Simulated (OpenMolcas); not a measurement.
# Pt⁵⁺ among point charges: CASSCF and CASPT2 levels and susceptibility, part 2 of 2

Aim: the splitting of the states of Pt⁵⁺ in the field of 4 point charges, its lowest levels with spin-orbit coupling and its magnetic susceptibility.

OpenMolcas 26.06; ANO-RCC-VDZP, DKH2, active space 5 electrons in 5 orbitals (5d), orbitals: per spin and parity. Surroundings: 4 point charges of -2.5 e arranged as a square (D4h), 2.04 Å from the ion. The steps go on from the part before.

## (7) CASPT2: IPEA 0.25, imaginary shift 0.1 (closed shells correlated: 5s 5p)

File a.inp:

```
>>> COPY JOB001 $Project.JobIph
&CASPT2
Multistate=1 1
Frozen=14 16
IPEA=0.25
Imaginary=0.1
MaxIter=60
WThr=0.0 0.3 0.05
PrWF=0.5
NoMix
>>> COPY JOB002 $Project.JobIph
&CASPT2
Multistate=24 1 2 3 4 5 6 7 8 9 10 11 12 13 14 15 16 17 18 19 20 21 22
23 24
NoMult
Frozen=14 16
IPEA=0.25
Imaginary=0.1
MaxIter=60
WThr=0.0 0.3 0.05
PrWF=0.5
NoMix
>>> COPY JOB003 $Project.JobIph
&CASPT2
Multistate=75 1 2 3 4 5 6 7 8 9 10 11 12 13 14 15 16 17 18 19 20 21 22
23 24 25 26 27 28 29 30 31 32 33 34 35 36 37 38 39 40 41 42 43 44 45 46
47 48 49 50 51 52 53 54 55 56 57 58 59 60 61 62 63 64 65 66 67 68 69 70
71 72 73 74 75
NoMult
Frozen=14 16
IPEA=0.25
Imaginary=0.1
MaxIter=60
WThr=0.0 0.3 0.05
PrWF=0.5
NoMix
```

Log:

```text
Orbital specifications:
      -----------------------

      Symmetry species                           1   2
                                                ag  au
      Frozen orbitals                           14  16
      Inactive orbitals                          1   3
      Active orbitals                            5   0
      Secondary orbitals                         7  13
      Deleted orbitals                           0   0
      Number of basis functions                 27  32
Type of calculation                        SS-CASPT2
      Fock operator                              state-specific
      IPEA shift                                 0.25
      Real shift                                 0.00
      Imaginary shift                            0.10
      The input orbitals will be transformed to quasi-canonical
Reference energy:      -18403.3021356009
      E2 (Non-variational):      -0.1728274099
      Shift correction:          -0.0000672430
      E2 (Variational):          -0.1728946530
      Total energy:          -18403.4750302539
      Residual norm:              0.0000001092
      Reference weight:           0.96808
      Contributions to the CASPT2 correlation energy
      Active & Virtual Only:         -0.0371395373
      One Inactive Excited:          -0.0896791859
      Two Inactive Excited:          -0.0460086868
::    CASPT2 Root  1     Total energy: -18403.47503025
Orbital specifications:
      -----------------------

      Symmetry species                           1   2
                                                ag  au
      Frozen orbitals                           14  16
      Inactive orbitals                          1   3
      Active orbitals                            5   0
      Secondary orbitals                         7  13
      Deleted orbitals                           0   0
      Number of basis functions                 27  32
Type of calculation                        SS-CASPT2
      Fock operator                              state-specific
      IPEA shift                                 0.25
      Real shift                                 0.00
      Imaginary shift                            0.10
      The input orbitals will be transformed to quasi-canonical
Reference energy:      -18403.2440046900
      E2 (Non-variational):      -0.1853934324
      Shift correction:          -0.0000784050
      E2 (Variational):          -0.1854718375
      Total energy:          -18403.4294765275
      Residual norm:              0.0000006864
      Reference weight:           0.96523
      Contributions to the CASPT2 correlation energy
      Active & Virtual Only:         -0.0453220447
      One Inactive Excited:          -0.0904518526
      Two Inactive Excited:          -0.0496195351
Reference energy:      -18403.2318926726
      E2 (Non-variational):      -0.1829011277
      Shift correction:          -0.0000761462
      E2 (Variational):          -0.1829772739
      Total energy:          -18403.4148699464
      Residual norm:              0.0000006919
      Reference weight:           0.96596
      Contributions to the CASPT2 correlation energy
      Active & Virtual Only:         -0.0436283841
      One Inactive Excited:          -0.0897207048
      Two Inactive Excited:          -0.0495520387
::    CASPT2 Root  1     Total energy: -18403.42947653
::    CASPT2 Root  2     Total energy: -18403.41486995
::    CASPT2 Root  3     Total energy: -18403.41486995
::    CASPT2 Root  4     Total energy: -18403.39680479
::    CASPT2 Root  5     Total energy: -18403.38273533
::    CASPT2 Root  6     Total energy: -18403.38273534
::    CASPT2 Root  7     Total energy: -18403.37218655
::    CASPT2 Root  8     Total energy: -18403.35869006
::    CASPT2 Root  9     Total energy: -18403.35869007
::    CASPT2 Root 10     Total energy: -18403.34868741
::    CASPT2 Root 11     Total energy: -18403.34814188
::    CASPT2 Root 12     Total energy: -18403.33612116
::    CASPT2 Root 13     Total energy: -18403.33524689
::    CASPT2 Root 14     Total energy: -18403.32824812
::    CASPT2 Root 15     Total energy: -18403.30616391
::    CASPT2 Root 16     Total energy: -18403.29329943
::    CASPT2 Root 17     Total energy: -18403.29329944
::    CASPT2 Root 18     Total energy: -18403.26309896
::    CASPT2 Root 19     Total energy: -18403.22788811
::    CASPT2 Root 20     Total energy: -18403.22788812
::    CASPT2 Root 21     Total energy: -18403.19600378
::    CASPT2 Root 22     Total energy: -18403.19116038
::    CASPT2 Root 23     Total energy: -18403.19116039
::    CASPT2 Root 24     Total energy: -18403.15749163
Orbital specifications:
      -----------------------

      Symmetry species                           1   2
                                                ag  au
      Frozen orbitals                           14  16
      Inactive orbitals                          1   3
      Active orbitals                            5   0
      Secondary orbitals                         7  13
      Deleted orbitals                           0   0
      Number of basis functions                 27  32
Type of calculation                        SS-CASPT2
      Fock operator                              state-specific
      IPEA shift                                 0.25
      Real shift                                 0.00
      Imaginary shift                            0.10
      The input orbitals will be transformed to quasi-canonical
Reference energy:      -18403.1708323728
      E2 (Non-variational):      -0.1885559528
      Shift correction:          -0.0000835488
      E2 (Variational):          -0.1886395016
      Total energy:          -18403.3594718744
      Residual norm:              0.0000004635
      Reference weight:           0.96432
      Contributions to the CASPT2 correlation energy
      Active & Virtual Only:         -0.0457608427
      One Inactive Excited:          -0.0939651589
      Two Inactive Excited:          -0.0488299512
Reference energy:      -18403.1679610174
      E2 (Non-variational):      -0.1906207665
      Shift correction:          -0.0000917028
      E2 (Variational):          -0.1907124693
      Total energy:          -18403.3586734866
      Residual norm:              0.0000005826
      Reference weight:           0.96340
      Contributions to the CASPT2 correlation energy
      Active & Virtual Only:         -0.0475631874
      One Inactive Excited:          -0.0933739448
      Two Inactive Excited:          -0.0496836343
::    CASPT2 Root  1     Total energy: -18403.35947187
::    CASPT2 Root  2     Total energy: -18403.35867349
::    CASPT2 Root  3     Total energy: -18403.35867349
::    CASPT2 Root  4     Total energy: -18403.35582087
::    CASPT2 Root  5     Total energy: -18403.35757483
::    CASPT2 Root  6     Total energy: -18403.34843654
::    CASPT2 Root  7     Total energy: -18403.34843654
::    CASPT2 Root  8     Total energy: -18403.34494651
::    CASPT2 Root  9     Total energy: -18403.35049640
::    CASPT2 Root 10     Total energy: -18403.34065653
::    CASPT2 Root 11     Total energy: -18403.34065653
::    CASPT2 Root 12     Total energy: -18403.32938626
::    CASPT2 Root 13     Total energy: -18403.32074112
::    CASPT2 Root 14     Total energy: -18403.32074112
::    CASPT2 Root 15     Total energy: -18403.32365988
::    CASPT2 Root 16     Total energy: -18403.32089516
::    CASPT2 Root 17     Total energy: -18403.31325852
::    CASPT2 Root 18     Total energy: -18403.31382671
::    CASPT2 Root 19     Total energy: -18403.31382671
::    CASPT2 Root 20     Total energy: -18403.31297722
::    CASPT2 Root 21     Total energy: -18403.30326256
::    CASPT2 Root 22     Total energy: -18403.30229444
::    CASPT2 Root 23     Total energy: -18403.29659884
::    CASPT2 Root 24     Total energy: -18403.29363387
::    CASPT2 Root 25     Total energy: -18403.29363387
::    CASPT2 Root 26     Total energy: -18403.29365839
::    CASPT2 Root 27     Total energy: -18403.29398698
::    CASPT2 Root 28     Total energy: -18403.29398699
::    CASPT2 Root 29     Total energy: -18403.27953156
::    CASPT2 Root 30     Total energy: -18403.27744087
```

This run took 6.4 s in all on 1 thread, shared host.

SS-CASPT2: lowest energy less the reference's lowest, -0.1729 hartree; reference weights 0.959 to 0.968.

Spin-free states, with their symmetry labels:

```csv
state,degeneracy,E (cm-1),free-ion L (%)
6A1,1,0,S (100)
4B1,1,9998,G (39)
4E,2,13204,G (45)
4B2,1,17169,G (49)
4E,2,20256,G (36)
4A2,1,22572,G (68)
2A1,1,25362,G (40)
4E,2,25534,G (80)
2E,2,25537,G (33)
2A1,1,25778,G (36)
2A2,1,26163,H (30)
2B1,1,27332,G (32)
4A1,1,27729,G (100)
2E,2,27784,I (34)
4A1,1,27849,G (96)
2B2,1,28550,I (50)
2E,2,29492,F (63)
4B1,1,30487,D (50)
4B2,1,30679,D (56)
2B2,1,31965,D (44)
4A1,1,32215,D (96)
2A2,1,33222,F (61)
2A1,1,33829,I (44)
2E,2,33863,I (52)
```

With spin-orbit coupling:

```
E (cm-1)  Degeneracy  Label  2S+1               g
       0           2   E1/2     6  1.61 5.15 5.15
    1400           2   E3/2     6  1.85 1.85 4.67
    2830           2   E3/2     6  1.86 1.86 8.72
    8640           2   E1/2     4  0.65 2.62 2.62
   11150           2   E3/2     4  0.46 4.02 4.02
   12010           2   E1/2     4  2.28 2.28 3.09
   14800           2   E3/2     4  0.72 0.77 0.77
   16520           2   E3/2     4  1.25 3.31 3.31
   17130           2   E1/2     4  0.44 0.44 6.11
   21400           2   E1/2     4  0.12 2.43 2.43
   21890           2   E3/2     4  0.00 0.00 1.91
   22200           2   E3/2     4  2.16 2.64 2.64
   23220           2   E1/2     4  2.07 2.07 8.02
   23810           2   E1/2     4  0.73 0.73 4.87
   24440           2   E1/2     4  0.04 0.04 1.43
   24810           2   E3/2     4  0.98 2.20 2.20
   25640           2   E3/2     4  1.29 2.65 2.65
   26550           2   E1/2     4  0.38 0.38 1.65
   26840           2   E1/2     2  1.10 2.33 2.33
   28430           2   E3/2     4  1.10 1.10 3.31
   29380           2   E3/2     4  1.89 1.97 1.97
   29460           2   E1/2     4  1.27 1.27 3.07
   31340           2   E3/2     4  0.51 0.51 4.88
   31400           2   E1/2     2  0.32 2.20 2.20
```

Powder χT (cm³ K/mol): 1.74 at 2 K, 1.75 at 5 K, 1.76 at 10 K, 1.77 at 20 K, 1.82 at 50 K, 1.89 at 100 K, 1.97 at 150 K, 2.05 at 200 K, 2.12 at 250 K, 2.20 at 300 K.

## (8) The methods side by side

A. CASSCF
B. SS-CASPT2, IPEA 0.25, imaginary shift 0.1 (closed shells correlated: 5s 5p)

```csv
method,ground state,first gap with spin-orbit (cm-1),χT at 300 K
A,6A1,1087.0,2.52
B,6A1,1401.7,2.20
```

## (9) Outcome

The summary covers parts 1 to 2.

| quantity | value |
| --- | --- |
| method | SS-CASPT2, IPEA 0.25, imaginary shift 0.1 (closed shells correlated: 5s 5p) |
| spin-free ground state | 6A1, 1-fold in its orbital part |
| lowest level | 2-fold E1/2, g = 1.61, 5.15, 5.15 |
| next level | 1401.7 cm⁻¹ |
| χT at 300 K | 2.20 cm³ K/mol |
| effective moment at 300 K | 4.19 μB |

Cost by method:

```csv
method,time of its own steps,time with the reference
A. CASSCF,22 s,22 s
"B. SS-CASPT2, IPEA 0.25, imaginary shift 0.1, +5s 5p",6.4 s,28 s
```

Times are of one thread on a shared host.

The spin-free ground state (6A1) comes to 100 % from free-ion S terms and keeps the highest spin of the shell. χT at 300 K is 2.20, against 4.39 cm³ K/mol for the spin alone, so spin-orbit coupling lowers it. An active space of the d shell alone favours high spin; real ions in strong fields can be low spin. The field of point charges can differ much from that of real complexes. With metal d orbitals alone active, the gaps between spin states are rough; where two lie within a few thousand cm-1, their order is open. Point charges carry no covalency, so the field is a model and not that of real ligands.
